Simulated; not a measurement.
# C₃H₇ClSi: single points with varied inputs

How do the results and run time of C₃H₇ClSi respond when the settings are drawn wide?

Method: the settings change from run to run; program: unnamed code, Gaussian basis.

### Step 1. The molecule

The structure was relaxed beforehand with PBE0-D4 in a triple-zeta def2 set.

SMILES `CC(C)[Si]Cl`, 12 atoms, charge 0, spin multiplicity 1.

Atoms are counted from 1 here; the program's logs count them from 0.

Bond lengths: C1–C2 1.521 Å, C1–H6 1.092 Å, C1–H7 1.095 Å, C1–H8 1.093 Å, C2–C3 1.534 Å, C2–Si4 1.903 Å, C2–H9 1.100 Å, C3–H10 1.094 Å, C3–H11 1.097 Å, C3–H12 1.093 Å, Si4–Cl5 2.094 Å. Angles: C2–C1–H6 110.9°, C2–C1–H7 110.8°, C2–C1–H8 112.1°, H6–C1–H7 107.8°, H6–C1–H8 107.6°, H7–C1–H8 107.4°, C1–C2–C3 112.0°, C1–C2–Si4 118.1°, C1–C2–H9 109.2°, C3–C2–Si4 105.2°, C3–C2–H9 107.9°, Si4–C2–H9 103.8°, C2–C3–H10 110.6°, C2–C3–H11 112.9°, C2–C3–H12 110.7°, H10–C3–H11 106.8°, H10–C3–H12 108.0°, H11–C3–H12 107.6° and more.

### Step 2. wB97X-V/6-31G

This run has unrestricted orbitals, relativity set to none, high accuracy.

The input, in.yaml:

```yaml
crystal:
  periodic: [false, false, false]
  atoms:
    - {symbol: C, position_ang: [-0.701189, 0.413059, 1.067641]}
    - {symbol: C, position_ang: [-0.130271, -0.587792, 0.075205]}
    - {symbol: C, position_ang: [1.265577, -0.180557, -0.414320]}
    - {symbol: Si, position_ang: [-1.126535, -0.949310, -1.505786]}
    - {symbol: Cl, position_ang: [-1.541999, 1.007182, -2.127204]}
    - {symbol: H, position_ang: [-0.810585, 1.398075, 0.608453]}
    - {symbol: H, position_ang: [-0.042119, 0.520470, 1.935647]}
    - {symbol: H, position_ang: [-1.683982, 0.109386, 1.438143]}
    - {symbol: H, position_ang: [-0.044045, -1.570249, 0.561702]}
    - {symbol: H, position_ang: [1.977670, -0.173454, 0.416679]}
    - {symbol: H, position_ang: [1.668743, -0.863545, -1.172149]}
    - {symbol: H, position_ang: [1.245837, 0.821638, -0.849710]}
basis:
  gaussian: {orbitals: 6-31G}
magnetization: {spin_polarized: true, initial_magnetization: 0}
hamiltonian: {xc: {name: wB97X-V}, pseudopotentials: {relativity: none}}
accuracy: high
```

On the command line:

```console
$ dft run in.yaml --threads 4 --pin off --events-out ev --progress --plain --max-ram 10444MiB
```

What it wrote:

```text
Functional definition: wB97X-V
  name "wB97X-V"
  cite "Mardirossian & Head-Gordon, Phys. Chem. Chem. Phys. 16, 9904 (2014) doi:10.1039/C3CP54374A"
  cite "Becke, J. Chem. Phys. 107, 8554 (1997) doi:10.1063/1.475007"
  cite "Vydrov & Van Voorhis, J. Chem. Phys. 133, 244103 (2010) doi:10.1063/1.3521275"
  parameter omega = 0.3/bohr
  parameter cx = 0.167
  parameter cx1 = 0.603
  parameter cx2 = 1.194
  parameter css0 = 0.556
  parameter css1 = -0.257
  parameter cos0 = 1.219
  parameter cos1 = -1.850
  parameter b = 6.0
  parameter c = 0.01
  exchange = spin_sum(e_x_unif_sr(omega)*poly(b97_u_x, 1 - cx, cx1, cx2)) + cx*exact_x_sr(omega) + exact_x_lr(omega)
  correlation = spin_sum(e_c_pw_same_spin*poly(b97_u_same, css0, css1))
      + integral(e_c_pw_opposite_spin*poly(b97_u_opposite, cos0, cos1)) + vv10(b, c)
1767 factors; integrals over basis functions are off by at most 4.2e-9 eV
429 factors; integrals over basis functions are off by at most 2.5e-9 eV
mean field evaluation 1: about -23615.7692 eV, gradient 2.3e1 eV
mean field evaluation 2: about -23617.1314 eV, gradient 1.7e1 eV
mean field evaluation 4: about -23618.5556 eV, gradient 6.4e-1 eV
mean field evaluation 8: about -23618.7171 eV, gradient 2.5e-2 eV
mean field evaluation 16: about -23618.7172 eV, gradient 2.6e-5 eV
mean field -23618.71716024 eV, -867.9718462973 hartree, gradient 6.1e-8 eV, S^2 0.000000; 1 other end points of the search recorded, 0 dependent functions left out
reference -23618.71716009 eV, -867.9718462919 hartree; 28, 28 occupied and 39, 39 virtual orbitals, 1767 factors
Total energy: -23618.71716009 eV, -867.9718462919 hartree
```

It took 42 s on 4 threads of Arm Neoverse V1, shared host; peak memory 0.79 GiB.

⟨S²⟩ 0.000.

### Step 3. r2SCANh/cc-pVTZ

This run has charge +1, multiplicity 2, D3(BJ) with three-body dispersion.

in.yaml: that of step 2 with these lines changed.

```diff
@@ -16,5 +16,5 @@
 basis:
-  gaussian: {orbitals: 6-31G}
-magnetization: {spin_polarized: true, initial_magnetization: 0}
-hamiltonian: {xc: {name: wB97X-V}, pseudopotentials: {relativity: none}}
-accuracy: high
+  gaussian: {orbitals: cc-pVTZ}
+total_charge: 1
+magnetization: {spin_polarized: true, initial_magnetization: 1}
+hamiltonian: {xc: {name: r2SCANh}, dispersion: d3bjatm}
```

The command is unchanged.

What it wrote:

```text
Functional definition: r2SCANh
  name "r2SCANh"
  cite "Bursch, Neugebauer, Ehlert & Grimme, J. Chem. Phys. 156, 134105 (2022) doi:10.1063/5.0086040"
  cite "Furness, Kaplan, Ning, Perdew & Sun, J. Phys. Chem. Lett. 11, 8208 (2020) doi:10.1021/acs.jpclett.0c02405"
  cite "Furness, Kaplan, Ning, Perdew & Sun, J. Phys. Chem. Lett. 11, 9248 (2020) doi:10.1021/acs.jpclett.0c03077"
  parent r2scan
  parameter a = 0.1
  parameter k0 = 0.174
  parameter k1 = 0.065
  parameter a1 = 4.9479
  exchange = (1 - a)*r2scan_x(k0 = k0, k1 = k1, a1 = a1) + a*exact_x
  correlation = r2scan_c
1460 factors; their error is unknown
mean field evaluation 1: about -23595.2969 eV, gradient 6.3e1 eV
mean field evaluation 2: about -23465.5083 eV, gradient 1.4e2 eV
mean field evaluation 4: about -23615.1570 eV, gradient 1.0e1 eV
mean field evaluation 8: about -23615.6828 eV, gradient 3.9e-1 eV
mean field evaluation 16: about -23615.6946 eV, gradient 1.6e-3 eV
mean field -23615.69461337 eV, -867.8607697486 hartree, gradient 3.5e-5 eV, S^2 0.760658; 0 other end points of the search recorded, 0 dependent functions left out
reference -23615.69462585 eV, -867.8607702074 hartree; 28, 27 occupied and 228, 229 virtual orbitals, 1460 factors
Total energy: -23615.79244817 eV, -867.8643651112 hartree
```

Wall time 14 s (4 threads of Arm Neoverse V1, shared host); peak memory 1 GiB.

⟨S²⟩ 0.761.

### Step 4. MP2/def2-SVP

This run has multiplicity 3, coordinates scaled by 1.05, a point charge of 2.00 e beside it, high accuracy, the search for lower states set to off.

The input, in.yaml:

```yaml
crystal:
  periodic: [false, false, false]
  atoms:
    - {symbol: C, position_ang: [-0.736249, 0.433712, 1.121023]}
    - {symbol: C, position_ang: [-0.136785, -0.617182, 0.078965]}
    - {symbol: C, position_ang: [1.328856, -0.189585, -0.435036]}
    - {symbol: Si, position_ang: [-1.182861, -0.996776, -1.581076]}
    - {symbol: Cl, position_ang: [-1.619099, 1.057541, -2.233564]}
    - {symbol: H, position_ang: [-0.851115, 1.467978, 0.638875]}
    - {symbol: H, position_ang: [-0.044225, 0.546493, 2.032429]}
    - {symbol: H, position_ang: [-1.768181, 0.114855, 1.510050]}
    - {symbol: H, position_ang: [-0.046247, -1.648762, 0.589787]}
    - {symbol: H, position_ang: [2.076554, -0.182127, 0.437513]}
    - {symbol: H, position_ang: [1.752180, -0.906723, -1.230756]}
    - {symbol: H, position_ang: [1.308129, 0.862720, -0.892196]}
basis:
  gaussian: {orbitals: def2-SVP, point_charges: [{charge: 2.00, position_ang: [6.276, 0.355, 0.566]}]}
magnetization: {spin_polarized: true, initial_magnetization: 2}
hamiltonian: {xc: {name: HF}}
correlation: {method: mp2}
accuracy: high
scf: {lower_state_search: off}
```

Launched as before.

What it wrote:

```text
Functional definition: HF
  name "HF"
  cite "Fock, Z. Phys. 61, 126 (1930) doi:10.1007/BF01340294"
  parent pbe
  exchange = exact_x
  correlation = 0
these checks for a lower state are left out or cut short: stability, starts, cluster_reference, orbital_swaps, neighbouring_geometries, increment
2670 factors; integrals over basis functions are off by at most 1.1e-8 eV
mean field evaluation 1: about -23553.7630 eV, gradient 2.0e1 eV
mean field evaluation 2: about -23553.7716 eV, gradient 2.0e1 eV
mean field evaluation 4: about -23557.6479 eV, gradient 3.3e0 eV
mean field evaluation 8: about -23557.8834 eV, gradient 2.4e-1 eV
mean field -23557.88599313 eV, -865.7363421389 hartree, gradient 7.0e-8 eV, S^2 2.007546; 0 other end points of the search recorded, 0 dependent functions left out
13 core orbitals not correlated: weight in the atoms' cores, before any rotation towards them, 1.000 or more for the frozen orbitals, at most 0.000 for the correlated occupied ones
reference -23557.88599313 eV, -865.7363421389 hartree; 16, 14 occupied and 84, 86 virtual orbitals, 2670 factors
second order -17.18717043 eV of doubles, -0.00000000 eV of singles
Total energy: -23575.07316355 eV, -866.3679590021 hartree
Checks for a lower state left out: stability, starts, cluster_reference, orbital_swaps, neighbouring_geometries, increment
```

It took 2.3 s on 4 threads of Arm Neoverse V1, shared host; peak memory 0.49 GiB.

⟨S²⟩ 2.008.

### Step 5. SPW92/def2-mTZVPP

The input, in.yaml:

```yaml
crystal:
  periodic: [false, false, false]
  atoms:
    - {symbol: C, position_ang: [-0.701189, 0.413059, 1.067641]}
    - {symbol: C, position_ang: [-0.130271, -0.587792, 0.075205]}
    - {symbol: C, position_ang: [1.265577, -0.180557, -0.414320]}
    - {symbol: Si, position_ang: [-1.126535, -0.949310, -1.505786]}
    - {symbol: Cl, position_ang: [-1.541999, 1.007182, -2.127204]}
    - {symbol: H, position_ang: [-0.810585, 1.398075, 0.608453]}
    - {symbol: H, position_ang: [-0.042119, 0.520470, 1.935647]}
    - {symbol: H, position_ang: [-1.683982, 0.109386, 1.438143]}
    - {symbol: H, position_ang: [-0.044045, -1.570249, 0.561702]}
    - {symbol: H, position_ang: [1.977670, -0.173454, 0.416679]}
    - {symbol: H, position_ang: [1.668743, -0.863545, -1.172149]}
    - {symbol: H, position_ang: [1.245837, 0.821638, -0.849710]}
basis:
  gaussian: {orbitals: def2-mTZVPP}
hamiltonian: {xc: {name: SPW92}}
output: {forces: true}
```

The command is unchanged.

What it wrote:

```text
Functional definition: SPW92
  name "SPW92"
  cite "Dirac, Proc. Camb. Phil. Soc. 26, 376 (1930) doi:10.1017/S0305004100016108"
  cite "Slater, Phys. Rev. 81, 385 (1951) doi:10.1103/PhysRev.81.385"
  cite "Perdew & Wang, Phys. Rev. B 45, 13244 (1992) doi:10.1103/PhysRevB.45.13244"
  exchange = slater_x
  correlation = pw_c
1464 factors; their error is unknown
mean field evaluation 1: about -23507.6841 eV, gradient 8.4e1 eV
mean field evaluation 2: about -23400.7938 eV, gradient 1.9e2 eV
mean field evaluation 4: about -23523.8716 eV, gradient 1.7e1 eV
mean field evaluation 8: about -23524.5608 eV, gradient 1.7e-1 eV
mean field evaluation 16: about -23524.5300 eV, gradient 2.9e-3 eV
mean field -23524.53001134 eV, -864.5105324178 hartree, gradient 1.1e-5 eV, S^2 0.000000; 0 other end points of the search recorded, 0 dependent functions left out
the calculation of the forces begins
reference -23524.53004792 eV, -864.5105337619 hartree; 28, 28 occupied and 118, 118 virtual orbitals, 1464 factors
Total energy: -23524.53004792 eV, -864.5105337619 hartree
Atom 0 at    -0.701189     0.413059     1.067641 Å, force     0.193889    -0.410742    -0.375012 eV/Å
Atom 1 at    -0.130271    -0.587792     0.075205 Å, force     0.041862     0.467705    -0.033380 eV/Å
Atom 2 at     1.265577    -0.180557    -0.414320 Å, force    -0.572111    -0.183584     0.107489 eV/Å
Atom 3 at    -1.126535    -0.949310    -1.505786 Å, force     0.109824    -0.146188     0.067707 eV/Å
Atom 4 at    -1.541999     1.007182    -2.127204 Å, force     0.021143     0.147275     0.050124 eV/Å
Atom 5 at    -0.810585     1.398075     0.608453 Å, force    -0.040764     0.337495    -0.208430 eV/Å
Atom 6 at    -0.042119     0.520470     1.935647 Å, force     0.212626     0.032368     0.260129 eV/Å
Atom 7 at    -1.683982     0.109386     1.438143 Å, force    -0.300316    -0.080073     0.114507 eV/Å
Atom 8 at    -0.044045    -1.570249     0.561702 Å, force     0.016730    -0.296571     0.136862 eV/Å
Atom 9 at     1.977670    -0.173454     0.416679 Å, force     0.214437    -0.007813     0.273390 eV/Å
Atom 10 at     1.668743    -0.863545    -1.172149 Å, force     0.142501    -0.205770    -0.241729 eV/Å
Atom 11 at     1.245837     0.821638    -0.849710 Å, force    -0.039821     0.345898    -0.151658 eV/Å
Dipole moment:     0.221859    -0.119006     0.331763 e Å
```

It took 1.1 s on 4 threads of Arm Neoverse V1, shared host.

Largest force 0.610 eV/Å, dipole 2.00 D.

### Step 6. PBE-QIDH/def2-TZVPP

This run has multiplicity 3, high accuracy.

in.yaml: that of step 5 with these lines changed.

```diff
@@ -16,4 +16,5 @@
 basis:
-  gaussian: {orbitals: def2-mTZVPP}
-hamiltonian: {xc: {name: SPW92}}
-output: {forces: true}
+  gaussian: {orbitals: def2-TZVPP}
+magnetization: {spin_polarized: true, initial_magnetization: 2}
+hamiltonian: {xc: {name: PBE-QIDH}}
+accuracy: high
```

Launched as before.

What it wrote:

```text
Functional definition: PBE-QIDH
  name "PBE-QIDH"
  cite "Brémond, Sancho-García, Pérez-Jiménez & Adamo, J. Chem. Phys. 141, 031101 (2014) doi:10.1063/1.4890314"
  cite "Perdew, Burke & Ernzerhof, Phys. Rev. Lett. 77, 3865 (1996) doi:10.1103/PhysRevLett.77.3865"
  parameter a = 3^(-1/3)
  parameter c = 1/3
  exchange = (1 - a)*pbe_x + a*exact_x
  correlation = (1 - c)*pbe_c + c*(mp2_os + mp2_ss)
4826 factors; integrals over basis functions are off by at most 4.0e-8 eV
mean field evaluation 1: about -23595.4707 eV, gradient 3.2e1 eV
mean field evaluation 2: about -23595.7118 eV, gradient 3.2e1 eV
mean field evaluation 4: about -23601.1823 eV, gradient 3.6e0 eV
mean field evaluation 8: about -23601.3213 eV, gradient 5.8e-1 eV
mean field evaluation 16: about -23601.3314 eV, gradient 4.1e-3 eV
mean field evaluation 32: about -23601.3314 eV, gradient 6.1e-7 eV
mean field -23601.33139256 eV, -867.3329311196 hartree, gradient 4.9e-8 eV, S^2 2.006549; 0 other end points of the search recorded, 0 dependent functions left out
13 core orbitals not correlated: weight in the atoms' cores, before any rotation towards them, 1.000 or more for the frozen orbitals, at most 0.000 for the correlated occupied ones
reference -23601.33139378 eV, -867.3329311645 hartree; 16, 14 occupied and 246, 248 virtual orbitals, 4826 factors
second order -24.60005934 eV of doubles, -0.00000000 eV of singles
Total energy: -23609.53141356 eV, -867.6342763333 hartree
```

Wall time 46 s (4 threads of Arm Neoverse V1, shared host); peak memory 2.7 GiB.

⟨S²⟩ 2.007.

### Step 7. HF/cc-pVTZ-DK

in.yaml: that of step 6 with these lines changed.

```diff
@@ -16,5 +16,4 @@
 basis:
-  gaussian: {orbitals: def2-TZVPP}
-magnetization: {spin_polarized: true, initial_magnetization: 2}
-hamiltonian: {xc: {name: PBE-QIDH}}
-accuracy: high
+  gaussian: {orbitals: cc-pVTZ-DK}
+hamiltonian: {xc: {name: HF}}
+output: {forces: true}
```

Same command.

What it wrote:

```text
Functional definition: HF
  name "HF"
  cite "Fock, Z. Phys. 61, 126 (1930) doi:10.1007/BF01340294"
  parent pbe
  exchange = exact_x
  correlation = 0
1808 factors; their error is unknown
mean field evaluation 1: about -23621.9265 eV, gradient 3.6e1 eV
mean field evaluation 2: about -23624.8635 eV, gradient 1.7e1 eV
mean field evaluation 4: about -23625.6643 eV, gradient 8.8e-1 eV
mean field evaluation 8: about -23626.2130 eV, gradient 1.0e0 eV
mean field evaluation 16: about -23622.4807 eV, gradient 3.5e1 eV
mean field -23626.21357244 eV, -868.2473343646 hartree, gradient 1.4e-5 eV, S^2 0.000000; 0 other end points of the search recorded, 0 dependent functions left out
the calculation of the forces begins
reference -23626.21357244 eV, -868.2473343646 hartree; 28, 28 occupied and 228, 228 virtual orbitals, 1808 factors
Total energy: -23626.21357244 eV, -868.2473343646 hartree
Relativity: scalar
Atom 0 at    -0.701189     0.413059     1.067641 Å, force    -0.137369     0.387958     0.331535 eV/Å
Atom 1 at    -0.130271    -0.587792     0.075205 Å, force     0.001881    -0.505437    -0.031520 eV/Å
Atom 2 at     1.265577    -0.180557    -0.414320 Å, force     0.534810     0.191217     0.014040 eV/Å
Atom 3 at    -1.126535    -0.949310    -1.505786 Å, force    -0.119410    -0.200772     0.012071 eV/Å
Atom 4 at    -1.541999     1.007182    -2.127204 Å, force    -0.120418     0.212187    -0.195427 eV/Å
Atom 5 at    -0.810585     1.398075     0.608453 Å, force     0.036540    -0.312869     0.209161 eV/Å
Atom 6 at    -0.042119     0.520470     1.935647 Å, force    -0.207274    -0.039281    -0.244480 eV/Å
Atom 7 at    -1.683982     0.109386     1.438143 Å, force     0.266352     0.075577    -0.090325 eV/Å
Atom 8 at    -0.044045    -1.570249     0.561702 Å, force     0.001859     0.312200    -0.098295 eV/Å
Atom 9 at     1.977670    -0.173454     0.416679 Å, force    -0.192614     0.011094    -0.274893 eV/Å
Atom 10 at     1.668743    -0.863545    -1.172149 Å, force    -0.116017     0.180763     0.225780 eV/Å
Atom 11 at     1.245837     0.821638    -0.849710 Å, force     0.051660    -0.312638     0.142353 eV/Å
Dipole moment:     0.218599    -0.168471     0.343677 e Å
```

Wall time 4.5 s (4 threads of Arm Neoverse V1, shared host); peak memory 0.91 GiB.

Largest force 0.568 eV/Å, dipole 2.12 D.

### Step 8. wB97/ANO-RCC-VTZP

Options: density fitting with def2-universal-jkfit, the search for lower states set to full.

in.yaml: that of step 7 with these lines changed.

```diff
@@ -16,4 +16,5 @@
 basis:
-  gaussian: {orbitals: cc-pVTZ-DK}
-hamiltonian: {xc: {name: HF}}
+  gaussian: {orbitals: ANO-RCC-VTZP, fitting: {mean_field: def2-universal-jkfit}}
+hamiltonian: {xc: {name: wB97}}
+scf: {lower_state_search: full}
 output: {forces: true}
```

Launched as before.

What it wrote:

```text
Functional definition: wB97
  name "wB97"
  cite "Chai & Head-Gordon, J. Chem. Phys. 128, 084106 (2008) doi:10.1063/1.2834918"
  cite "Becke, J. Chem. Phys. 107, 8554 (1997) doi:10.1063/1.475007"
  parameter omega = 0.4/bohr
  parameter cx1 = 1.13116
  parameter cx2 = -2.74915
  parameter cx3 = 12.0900
  parameter cx4 = -5.71642
  parameter css1 = -2.55352
  parameter css2 = 11.8926
  parameter css3 = -26.9452
  parameter css4 = 17.0927
  parameter cos1 = 3.99051
  parameter cos2 = -17.0066
  parameter cos3 = 1.07292
  parameter cos4 = 8.88211
  # The coefficients of nought are those of the uniform gas.
  exchange = spin_sum(e_x_unif_sr(omega)*poly(b97_u_x, 1, cx1, cx2, cx3, cx4)) + exact_x_lr(omega)
  correlation = spin_sum(e_c_pw_same_spin*poly(b97_u_same, 1, css1, css2, css3, css4))
      + integral(e_c_pw_opposite_spin*poly(b97_u_opposite, 1, cos1, cos2, cos3, cos4))
607 factors; integrals over basis functions are off by at most 5.0e-1 eV
607 factors; integrals over basis functions are off by at most 7.0e-4 eV
mean field evaluation 1: about -23678.9215 eV, gradient 4.3e1 eV
mean field evaluation 2: about -23678.9288 eV, gradient 4.3e1 eV
mean field evaluation 4: about -23683.7421 eV, gradient 3.0e0 eV
mean field evaluation 8: about -23683.7844 eV, gradient 1.1e-1 eV
mean field evaluation 16: about -23683.7845 eV, gradient 9.4e-5 eV
mean field -23683.78445601 eV, -870.3630253125 hartree, gradient 3.4e-5 eV, S^2 0.000000; 0 other end points of the search recorded, 0 dependent functions left out
the calculation of the forces begins
reference -23683.78443978 eV, -870.3630247163 hartree; 28, 28 occupied and 228, 228 virtual orbitals, 607 factors
Total energy: -23683.78443978 eV, -870.3630247163 hartree
Relativity: scalar
Atom 0 at    -0.701189     0.413059     1.067641 Å, force    -0.032788     0.090682     0.100193 eV/Å
Atom 1 at    -0.130271    -0.587792     0.075205 Å, force    -0.095830    -0.201590    -0.184633 eV/Å
Atom 2 at     1.265577    -0.180557    -0.414320 Å, force     0.122610     0.020787     0.039262 eV/Å
Atom 3 at    -1.126535    -0.949310    -1.505786 Å, force     0.001116     0.056209     0.059656 eV/Å
Atom 4 at    -1.541999     1.007182    -2.127204 Å, force     0.016136    -0.039847     0.025411 eV/Å
Atom 5 at    -0.810585     1.398075     0.608453 Å, force     0.002554     0.012872    -0.008607 eV/Å
Atom 6 at    -0.042119     0.520470     1.935647 Å, force    -0.005949    -0.005562    -0.017905 eV/Å
Atom 7 at    -1.683982     0.109386     1.438143 Å, force    -0.004203     0.001921     0.003130 eV/Å
Atom 8 at    -0.044045    -1.570249     0.561702 Å, force     0.013053     0.035678     0.005635 eV/Å
Atom 9 at     1.977670    -0.173454     0.416679 Å, force    -0.016236     0.010443    -0.024201 eV/Å
Atom 10 at     1.668743    -0.863545    -1.172149 Å, force     0.001836    -0.002319     0.003160 eV/Å
Atom 11 at     1.245837     0.821638    -0.849710 Å, force    -0.002299     0.020726    -0.001101 eV/Å
Dipole moment:     0.222681    -0.148640     0.347443 e Å
```

Run time: 15 s. Hardware: 4 threads of Arm Neoverse V1, shared host; peak memory 0.84 GiB.

Largest force 0.290 eV/Å, dipole 2.11 D.

[end of part 1 of 2]
